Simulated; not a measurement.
# MgO2: which structure is lowest

Aim: relax 2 candidate structures of MgO2 by the same steps and rank them by energy.

Computed with an electronic-structure code (DFT r2SCAN, scalar-relativistic, plane waves, PAW, unless a step's input says otherwise).

2 further runs of the same task are left out: 2 set aside as unsound or not needed.

### Step 1. The system as given

Symmetry: R-3m, No. 166, trigonal system. The conventional cell has a = 3.210 Å, b = 3.210 Å, c = 10.482 Å, α = 90.00°, β = 90.00°, γ = 120.00°. Mg (site symmetry -3m) is surrounded by 6 O at 2.11 Å. Around O (site symmetry 3m) lie 1 O at 1.49 Å and 3 Mg at 2.11 Å.

As a file:

```cif
data_structure
_symmetry_space_group_name_H-M 'P 1'
_symmetry_Int_Tables_number 1
_cell_length_a 3.9549
_cell_length_b 3.9549
_cell_length_c 3.9549
_cell_angle_alpha 47.878
_cell_angle_beta 47.878
_cell_angle_gamma 47.878
_cell_volume 31.17
loop_
_atom_site_label
_atom_site_type_symbol
_atom_site_fract_x
_atom_site_fract_y
_atom_site_fract_z
_atom_site_occupancy
Mg1 Mg 0.00000 0.00000 0.00000 1
O1 O 0.42879 0.42879 0.42879 1
O2 O 0.57121 0.57121 0.57121 1
```

This is candidate A: structure listed in a database for this formula (R-3m, No. 166).

### Step 2. A first look at the start (candidate A)

input.yaml reads:

```yaml
crystal:
  lattice:
    - [1.604761016, 0.9265092046, 3.4939788749]
    - [-1.604761016, 0.9265092046, 3.4939788749]
    - [0.0, -1.8530184092, 3.4939788749]
  atoms:
    - { symbol: Mg, position: [0.0, 0.0, 0.0] }
    - { symbol: O, position: [0.428786, 0.428786, 0.428786] }
    - { symbol: O, position: [0.571214, 0.571214, 0.571214] }
basis:
  ecutwfc: 500
kpoints:
  mp_grid: { grid: [6, 6, 6] }
hamiltonian:
  xc: r2scan
scf:
  occupations: { method: gaussian, width: 0.1 }
  lower_state_search: "off"
output:
  forces: true
  stress: true
  eigenvalues: true
```

The run is started by

```
$ dft run input.yaml --threads 1 --pin off --max-ram 3072MiB --backend cpu --events-out ev --progress --plain --runs-dir out
```

Standard output, shortened:

```text
Warning: RAYON_NUM_THREADS=1 ignored (pool sized by the plan → 1); use --threads N
[...]
Pseudopotentials: kind: paw
Pseudopotential: Mg, paw, valence charge 10, recommended cutoff 500 eV (meta_gga), Mg.paw
Pseudopotential: O, paw, valence charge 6, recommended cutoff 500 eV (meta_gga), O.paw
Functional definition: r2SCAN
[...]
Crystal: 3 atoms, lattice volume = 31.170 Å³
Basis set: ecut = 500 eV, 775 PW (Γ), exchange–correlation on 120×120×120 points (64 copies of the dense FFT grid, shifted against one another)
Bands: 15, of which v1, the nominal top of the filled ones, is band 11 counted from 1 (10 counted from 0)
Symmetry: 12 space group operations
[...]
SCF converged after 6 iterations
Free energy (F): -3063.704006 eV
[...]
E sigma→0 (E₀):  -3063.704006 eV
Fermi energy:    7.417693 eV
[...]
--- Forces (eV/Å), atoms counted from 1 ---
  atom   1  Mg    -0.00000000     0.00000000     0.00000000
  atom   2  O      0.00000000     0.00000000     0.21578065
  atom   3  O     -0.00000000    -0.00000000    -0.21578065
[...]
--- Stress (GPa, compression-positive) ---
       -4.867610      -0.000000       0.000000
        0.000000      -4.867610       0.000000
        0.000000       0.000000      -6.571176
  P = ⅓ Tr σ = -5.4355 GPa (-54.355 kbar)
--- Band table (eV; the first three rows and the last of 32) ---
  k-point 0: bands = ["-70.1991", "-35.3230", "-35.2922", "-35.2922", "-16.3046", "-9.4966", "-1.5965", "2.5203", "2.5203", "5.1191", "5.1191", "11.2506", "11.5590", "19.0962", "21.1237"]
[...]
```

It took 3.3 s on 1 thread of Arm Neoverse V1, shared host; peak memory 0.38 GiB.

From the probe: pressure -5.4 GPa, largest force 0.22 eV/Å, gap on this mesh 2.95 eV. Stress or forces are large, so a loose relaxation on a coarse mesh comes first.

### Step 3. Rough relaxation on the coarse mesh (candidate A)

Edit input.yaml of step 2 so:

```diff
@@ -22 +22,6 @@
   eigenvalues: true
+relax:
+  adjacent_minimum: "off"
+  f_tol: 0.04
+  max_steps: 70
+  cell: { stress_tol: 0.4 }
```

The run is started by

```
$ dft run input.yaml --threads 1 --pin off --max-ram 3072MiB --backend cpu --events-out ev --progress --plain --runs-dir out
```

Standard output:

```text
Warning: RAYON_NUM_THREADS=1 ignored (pool sized by the plan → 1); use --threads N
Engine: dft, aarch64-unknown-linux-gnu
[... 4 set-up lines as earlier in the session ...]
  parameter k0 = 0.174
  parameter k1 = 0.065
  parameter a1 = 4.9479
  exchange = r2scan_x(k0 = k0, k1 = k1, a1 = a1)
  correlation = r2scan_c
Crystal: 3 atoms, lattice volume = 31.170 Å³
Basis set: ecut = 500 eV, 775 PW (Γ), exchange–correlation on 120×120×120 points (64 copies of the dense FFT grid, shifted against one another)
Bands: 15, of which v1, the nominal top of the filled ones, is band 11 counted from 1 (10 counted from 0)
[... 1 set-up line as earlier in the session ...]
Space group: R-3m (ITA 166), of the structure as read, at distance tolerance 3.1e-5 Å
k-points: 32 of 216
Non-local potential: Mg, projectors of the file, l = 0: 3, l = 1: 2, l = 2: 1
Non-local potential: O, projectors of the file, l = 0: 2, l = 1: 2, l = 2: 1
PAW form: soft (Blöchl's): semilocal exchange-correlation on the pseudo side does not see the compensation charge
PAW frozen core: Mg, regenerated for the run's functional (the file was generated under x = pbe(κ = 0.804, μ = 0.2195149727645171), c = pbe(β = 0.06672455060314922))
PAW frozen core: O, regenerated for the run's functional (the file was generated under x = pbe(κ = 0.804, μ = 0.2195149727645171), c = pbe(β = 0.06672455060314922))
PAW one-centre angular grid: Mg, 302 points (default); XC on 224 Gauss nodes
PAW one-centre angular grid: O, 302 points (default); XC on 160 Gauss nodes
Initial density: superposition of atomic densities (neutral atoms: chi_scale 0, normalization atom), corrected by the library's trained network
Initial wavefunctions: pseudopotential atomic-orbital guess
Functional: x = r2scan, c = r2scan; τ floored in thin density (d = 2e-4 eV/Å³)
SCF iter   1: F=-3063.699088 eV  HF=-3063.630234 eV  |F-HF|=6.89e-2  |Δ(HF+E_count)|=         —  Δρ=1.06e-2  dr2=1.14e-2  dr2_τ=1.31e-1  ethr=1.77e-3  ⟨swp⟩=5.0  Hψ=2696  notcnv=0
preconditioner: auto → none  [insulator: Δε(μ)=2.917 eV  Ē_g=17.534 eV  σ=0.100 eV  W_gap=1.00  n_scr=14 (ndim 8)  ℏωp=24.9 eV  f_vac=0.042  D(μ)=0.00/eV (n_scr^D=0)  ε∞_Penn≈3.0]
SCF iter   2: F=-3063.703794 eV  HF=-3063.703648 eV  |F-HF|=1.46e-4  |Δ(HF+E_count)|=   7.34e-2  Δρ=4.97e-3  dr2=2.61e-3  dr2_τ=2.24e-4  ethr=5.18e-5  ⟨swp⟩=2.0  Hψ=1344  notcnv=0
SCF iter   3: F=-3063.703891 eV  HF=-3063.704062 eV  |F-HF|=1.71e-4  |Δ(HF+E_count)|=   4.14e-4  Δρ=1.21e-3  dr2=2.48e-4  dr2_τ=2.90e-5  ethr=1.18e-5  ⟨swp⟩=2.5  Hψ=844  notcnv=0
SCF iter   4: F=-3063.703999 eV  HF=-3063.704006 eV  |F-HF|=6.77e-6  |Δ(HF+E_count)|=   5.54e-5  Δρ=3.03e-4  dr2=1.75e-5  dr2_τ=5.07e-6  ethr=1.13e-6  ⟨swp⟩=2.0  Hψ=797  notcnv=0
SCF iter   5: F=-3063.704006 eV  HF=-3063.704006 eV  |F-HF|=3.74e-7  |Δ(HF+E_count)|=   4.99e-7  Δρ=6.01e-5  dr2=3.40e-7  dr2_τ=6.58e-8  ethr=7.96e-8  ⟨swp⟩=2.0  Hψ=662  notcnv=0
SCF iter   6: F=-3063.704006 eV  HF=-3063.704006 eV  |F-HF|=3.23e-9  |Δ(HF+E_count)|=   4.35e-7  Δρ=1.06e-5  dr2=1.75e-8  dr2_τ=2.26e-9  ethr=4.55e-10  ⟨swp⟩=5.3  Hψ=2118  notcnv=0
SCF 1 converged in 6 iterations: F = -3063.704006 eV  dr2 = 1.75e-8
relax step   1: F+E_penalty+E_count = -3063.70400610 eV  Δ(F+E_penalty+E_count) = +0.000e0 eV  max|allowed force component| = 2.158e-1 eV/Å  Δτ_max = 0.0000 Å  P = -5.435 GPa  Ω = 31.170 Å³  (6 SCF iters, dr2 threshold 1.00e-7 eV, accepted)
Crystal: 3 atoms, lattice volume = 30.581 Å³
Initial density: handed on by an earlier stage of this run
Initial wavefunctions: those handed on with the density
iter 1 solved again at ethr=1.05e-5 eV; its pass at ethr=3.10e-3 eV (dr2=2.32e-3 eV) is discarded
SCF iter   1: F=-3063.719211 eV  HF=-3063.717388 eV  |F-HF|=1.82e-3  |Δ(HF+E_count)|=         —  Δρ=2.78e-3  dr2=2.32e-3  dr2_τ=3.95e-3  ethr=1.05e-5  ⟨swp⟩=1.0  Hψ=3163  notcnv=0
preconditioner: auto → none  [insulator: Δε(μ)=3.076 eV  Ē_g=17.659 eV  σ=0.100 eV  W_gap=1.00  n_scr=14 (ndim 8)  ℏωp=25.1 eV  f_vac=0.041  D(μ)=0.00/eV (n_scr^D=0)  ε∞_Penn≈3.0]
SCF iter   2: F=-3063.720006 eV  HF=-3063.720012 eV  |F-HF|=6.05e-6  |Δ(HF+E_count)|=   2.62e-3  Δρ=9.96e-4  dr2=2.10e-4  dr2_τ=2.33e-5  ethr=1.05e-5  ⟨swp⟩=2.0  Hψ=941  notcnv=0
SCF iter   3: F=-3063.720032 eV  HF=-3063.720035 eV  |F-HF|=3.46e-6  |Δ(HF+E_count)|=   2.37e-5  Δρ=3.81e-4  dr2=2.38e-5  dr2_τ=4.02e-6  ethr=9.54e-7  ⟨swp⟩=2.9  Hψ=780  notcnv=0
SCF iter   4: F=-3063.720037 eV  HF=-3063.720037 eV  |F-HF|=5.51e-8  |Δ(HF+E_count)|=   1.96e-6  Δρ=1.29e-4  dr2=3.05e-6  dr2_τ=4.11e-7  ethr=1.08e-7  ⟨swp⟩=2.0  Hψ=644  notcnv=0
SCF iter   5: F=-3063.720038 eV  HF=-3063.720038 eV  |F-HF|=1.63e-8  |Δ(HF+E_count)|=   6.06e-7  Δρ=1.31e-5  dr2=1.28e-8  dr2_τ=4.01e-9  ethr=1.36e-9  ⟨swp⟩=3.2  Hψ=1784  notcnv=0
SCF 2 converged in 5 iterations: F = -3063.720038 eV  dr2 = 1.28e-8
relax step   2: F+E_penalty+E_count = -3063.72003795 eV  Δ(F+E_penalty+E_count) = -1.603e-2 eV  max|allowed force component| = 1.148e-1 eV/Å  Δτ_max = 0.0003 Å  P = -2.996 GPa  Ω = 30.581 Å³  energy of the carried Pulay correction = +3.736e-4 eV  (5 SCF iters, dr2 threshold 3.00e-7 eV, accepted)
Crystal: 3 atoms, lattice volume = 29.807 Å³
Basis set: ecut = 500 eV, 763 PW (Γ), exchange–correlation on 120×120×120 points (64 copies of the dense FFT grid, shifted against one another)
iter 1 solved again at ethr=1.35e-5 eV; its pass at ethr=3.10e-3 eV (dr2=2.97e-3 eV) is discarded
SCF iter   1: F=-3063.726173 eV  HF=-3063.721837 eV  |F-HF|=4.34e-3  |Δ(HF+E_count)|=         —  Δρ=3.62e-3  dr2=2.97e-3  dr2_τ=8.07e-3  ethr=1.35e-5  ⟨swp⟩=1.2  Hψ=3150  notcnv=0
preconditioner: auto → none  [insulator: Δε(μ)=3.151 eV  Ē_g=17.939 eV  σ=0.100 eV  W_gap=1.00  n_scr=8 (ndim 8)  ℏωp=25.4 eV  f_vac=0.037  D(μ)=0.00/eV (n_scr^D=0)  ε∞_Penn≈3.0]
SCF iter   2: F=-3063.727270 eV  HF=-3063.727222 eV  |F-HF|=4.77e-5  |Δ(HF+E_count)|=   5.38e-3  Δρ=1.83e-3  dr2=4.11e-4  dr2_τ=5.26e-5  ethr=1.35e-5  ⟨swp⟩=2.0  Hψ=960  notcnv=0
SCF iter   3: F=-3063.727313 eV  HF=-3063.727322 eV  |F-HF|=8.64e-6  |Δ(HF+E_count)|=   9.97e-5  Δρ=6.46e-4  dr2=5.81e-5  dr2_τ=1.13e-5  ethr=1.87e-6  ⟨swp⟩=2.7  Hψ=877  notcnv=0
SCF iter   4: F=-3063.727329 eV  HF=-3063.727327 eV  |F-HF|=2.01e-6  |Δ(HF+E_count)|=   5.47e-6  Δρ=1.84e-4  dr2=3.39e-6  dr2_τ=6.17e-7  ethr=2.64e-7  ⟨swp⟩=2.0  Hψ=645  notcnv=0
SCF iter   5: F=-3063.727330 eV  HF=-3063.727330 eV  |F-HF|=6.62e-8  |Δ(HF+E_count)|=   2.54e-6  Δρ=2.82e-5  dr2=5.45e-8  dr2_τ=1.38e-8  ethr=1.36e-9  ⟨swp⟩=3.3  Hψ=2127  notcnv=0
SCF 3 converged in 5 iterations: F = -3063.727330 eV  dr2 = 5.45e-8
relax step   3: F+E_penalty+E_count = -3063.72732996 eV  Δ(F+E_penalty+E_count) = -7.292e-3 eV  max|allowed force component| = 9.960e-3 eV/Å  Δτ_max = 0.0039 Å  P = +0.216 GPa  Ω = 29.807 Å³  energy of the carried Pulay correction = +8.750e-4 eV  (5 SCF iters, dr2 threshold 3.00e-7 eV, accepted)
Crystal: 3 atoms, lattice volume = 29.877 Å³
iter 1 solved again at ethr=1.47e-7 eV; its pass at ethr=3.10e-3 eV (dr2=3.24e-5 eV) is discarded
SCF iter   1: F=-3063.727429 eV  HF=-3063.727305 eV  |F-HF|=1.24e-4  |Δ(HF+E_count)|=         —  Δρ=7.34e-4  dr2=4.60e-5  dr2_τ=1.75e-4  ethr=1.47e-7  ⟨swp⟩=2.0  Hψ=2958  notcnv=0
preconditioner: auto → none  [insulator: Δε(μ)=3.172 eV  Ē_g=17.889 eV  σ=0.100 eV  W_gap=1.00  n_scr=8 (ndim 8)  ℏωp=25.4 eV  f_vac=0.043  D(μ)=0.00/eV (n_scr^D=0)  ε∞_Penn≈3.0]
SCF iter   2: F=-3063.727445 eV  HF=-3063.727441 eV  |F-HF|=3.76e-6  |Δ(HF+E_count)|=   1.36e-4  Δρ=3.80e-4  dr2=9.13e-6  dr2_τ=1.72e-6  ethr=1.47e-7  ⟨swp⟩=2.0  Hψ=704  notcnv=0
SCF iter   3: F=-3063.727446 eV  HF=-3063.727445 eV  |F-HF|=8.13e-7  |Δ(HF+E_count)|=   4.12e-6  Δρ=1.42e-4  dr2=1.39e-6  dr2_τ=3.40e-7  ethr=4.15e-8  ⟨swp⟩=2.1  Hψ=646  notcnv=0
SCF iter   4: F=-3063.727446 eV  HF=-3063.727446 eV  |F-HF|=3.35e-8  |Δ(HF+E_count)|=   1.08e-6  Δρ=1.81e-5  dr2=1.73e-8  dr2_τ=6.57e-9  ethr=1.36e-9  ⟨swp⟩=5.1  Hψ=2260  notcnv=0
SCF 4 converged in 4 iterations: F = -3063.727446 eV  dr2 = 1.73e-8
relax step   4: F+E_penalty+E_count = -3063.72744606 eV  Δ(F+E_penalty+E_count) = -1.161e-4 eV  max|allowed force component| = 7.873e-3 eV/Å  Δτ_max = 0.0010 Å  P = +0.039 GPa  Ω = 29.877 Å³  energy of the carried Pulay correction = +8.296e-4 eV  (4 SCF iters, dr2 threshold 3.00e-7 eV, accepted)
Initial wavefunctions: pseudopotential atomic-orbital guess (no wavefunctions were taken with the density)
iter 1 solved again at ethr=1.64e-8 eV; its pass at ethr=3.10e-3 eV (dr2=3.60e-6 eV) is discarded
SCF iter   1: F=-3063.726607 eV  HF=-3063.726606 eV  |F-HF|=1.23e-6  |Δ(HF+E_count)|=         —  Δρ=1.28e-4  dr2=4.76e-7  dr2_τ=2.19e-6  ethr=1.64e-8  ⟨swp⟩=3.8  Hψ=4110  notcnv=0
SCF iter   2: F=-3063.726606 eV  HF=-3063.726606 eV  |F-HF|=2.70e-7  |Δ(HF+E_count)|=   5.47e-7  Δρ=6.38e-5  dr2=1.21e-7  dr2_τ=1.37e-7  ethr=2.16e-9  ⟨swp⟩=2.2  Hψ=837  notcnv=0
SCF iter   3: F=-3063.726606 eV  HF=-3063.726606 eV  |F-HF|=1.72e-8  |Δ(HF+E_count)|=   2.88e-7  Δρ=1.25e-5  dr2=2.62e-8  dr2_τ=4.52e-9  ethr=5.52e-10  ⟨swp⟩=2.0  Hψ=704  notcnv=0
SCF iter   4: F=-3063.726606 eV  HF=-3063.726606 eV  |F-HF|=2.58e-10  |Δ(HF+E_count)|=   5.23e-9  Δρ=1.53e-6  dr2=1.58e-10  dr2_τ=1.02e-10  ethr=8.73e-12  ⟨swp⟩=3.2  Hψ=1834  notcnv=0
SCF 5 converged in 4 iterations: F = -3063.726606 eV  dr2 = 1.58e-10
relax step   5: F+E_penalty+E_count = -3063.72660638 eV  Δ(F+E_penalty+E_count) = +8.397e-4 eV  max|allowed force component| = 8.005e-3 eV/Å  Δτ_max = 0.0000 Å  P = +0.062 GPa  Ω = 29.877 Å³  stress off target by 2.94e-1 GPa  SCF on the basis re-selected at this cell (its energy is not comparable with the rows above)  (4 SCF iters)
basis re-selected at this cell: Δ(F+E_penalty+E_count) = +8.397e-4 eV, ΔP = +0.023 GPa vs the last step (what re-selecting the basis moved, of the pressure what is left beyond the Pulay correction that the steps carried, after the strain that the cell walked since its last selection, with what the two solves' SCF thresholds leave and, on support functions, any second-order correction that the steps lacked; it is no measure of the basis error at this ecutwfc). This SCF's stress stands 2.94e-1 GPa from its target on what of the cell is left free (relax.cell.stress_tol is 4.00e-1 GPa) and its largest allowed force component is 8.01e-3 eV/Å (relax.f_tol is 4.00e-2 eV/Å): within both
SCF converged after 4 iterations
Free energy (F): -3063.726606 eV
Harris-Foulkes:  -3063.726606 eV  (|F-HF|=2.58e-10)
Internal energy: -3063.726606 eV  (E = F + TS)
E sigma→0 (E₀):  -3063.726606 eV
Fermi energy:    8.065850 eV
--- Per-component energies (eV) ---
  E_band       = -369.754271
  E_kinetic    = 429.259965
  E_local      = -2116.036967  (includes V_loc(G=0)·N_el)
  E_nonlocal   = 191.042176
  E_hartree    = 738.582181
  E_xc         = -174.394218
  E_vxc        = -251.966283  (∫ρ·V_xc dr)
  E_paw        = -615.422066  (= ΣΔE_a)
  E_vpaw       = -115.769674  (= ΣTr[D̂ρ^β])
  E_aug_tail   = 0.002011  (compensation charges beyond the density's cutoff)
  E_vtau       = 16.550251  (kinetic-family band-sum trace: ∫τ·v_τ [+ j·A + Jᵃ·Aᵃ] dr)
  E_ewald      = -1516.669598
  E_core_change = -0.090090  (= ΣΔE_core)
  E_smearing   = -0.000000  (= −TS)
  E_closure    = -0.000000  (closes the sum)
  Σ components = -3063.726606   (vs F -3063.726606, Δ=0.00e0)
--- Forces (eV/Å), atoms counted from 1 ---
  atom   1  Mg     0.00000000    -0.00000000    -0.00000000
  atom   2  O      0.00000000     0.00000000    -0.00800547
  atom   3  O     -0.00000000    -0.00000000     0.00800547
  max |Σ_I F_I| component: 2.31e-18 eV/Å
--- Stress (GPa, compression-positive) ---
       -0.054034       0.000000       0.000000
        0.000000      -0.054034      -0.000000
        0.000000      -0.000000       0.294229
  P = ⅓ Tr σ = 0.0621 GPa (0.621 kbar)
--- Band table (eV; the first three rows and the last of 32) ---
  k-point 0: bands = ["-69.5566", "-34.6813", "-34.6514", "-34.6514", "-16.1697", "-8.9906", "-1.3918", "2.8856", "2.8856", "5.6109", "5.6109", "11.9880", "12.3387", "19.9574", "21.8944"]
  k-point 1: bands = ["-69.5559", "-34.6799", "-34.6618", "-34.6535", "-16.0377", "-9.0700", "-1.1936", "2.1670", "2.7887", "5.4402", "5.4962", "12.1487", "13.1605", "20.0081", "20.5662"]
  k-point 2: bands = ["-69.5547", "-34.6831", "-34.6761", "-34.6577", "-15.7599", "-9.2312", "-0.7548", "0.8729", "2.6034", "5.2727", "5.2739", "11.8551", "15.1269", "18.6223", "20.3714"]
  k-point 31: bands = ["-69.5565", "-34.6863", "-34.6515", "-34.6515", "-15.6307", "-10.6965", "1.4679", "2.3304", "2.3304", "6.4788", "6.4788", "9.6507", "12.2728", "17.3420", "22.0637"]
--- Relaxed structure (4 steps of the walk, 4 accepted, 1 SCFs on fresh bases) ---
  F+E_penalty+E_count = -3063.72660638 eV   max|allowed force component| = 8.005e-3 eV/Å   (the final SCF, on the basis selected at the relaxed cell)
  cell:  # Å, volume = 29.8765 Å³
    - [1.5789561220916042, 0.9116107421281953, 3.459391381412956]
    - [-1.5789561220916042, 0.9116107421281953, 3.459391381412956]
    - [-1.133991179537993e-34, -1.8232214842563903, 3.459391381412956]
  atoms:
    - { symbol: Mg, position: [1.3791372228304374e-20, 1.3791372228304428e-20, 1.3791372228304287e-20] }
    - { symbol: O, position: [0.4290871498937249, 0.4290871498937249, 0.4290871498937249] }
    - { symbol: O, position: [0.5709128501062751, 0.5709128501062751, 0.570912850106275] }
```

Run time: 15 s. Hardware: 1 thread of Arm Neoverse V1, shared host; peak memory 0.41 GiB.

Relaxation path:

```csv
step,energy from step 1 (eV/cell),largest force component (eV/Å),pressure (GPa),volume (Å³)
1,0.0000,0.2158,-5.44,31.17
2,-0.0160,0.1148,-3.00,30.58
3,-0.0233,0.0100,0.22,29.81
4,-0.0234,0.0079,0.04,29.88
5,-0.0226,0.0080,0.06,29.88
```

Step 1 is the start. Step 5 repeats the geometry before it on a plane-wave basis chosen anew for that cell, so its energy need not be comparable with the rows above.

Lengths and angles in the start's conventional setting:

|  | before | after | change |
| --- | --- | --- | --- |
| a (Å) | 3.210 | 3.158 | -1.6 % |
| b (Å) | 3.210 | 3.158 | -1.6 % |
| c (Å) | 10.482 | 10.378 | -1.0 % |
| volume (Å³/atom) | 10.39 | 9.96 | -4.1 % |
| shortest distance (Å) | 1.493 | 1.472 | -1.4 % |
| space group (0.01 Å) | R-3m | R-3m | same |

The run keeps the 12 symmetry operations of the start, so it could not have lowered the symmetry.

[end of part 1 of 3]
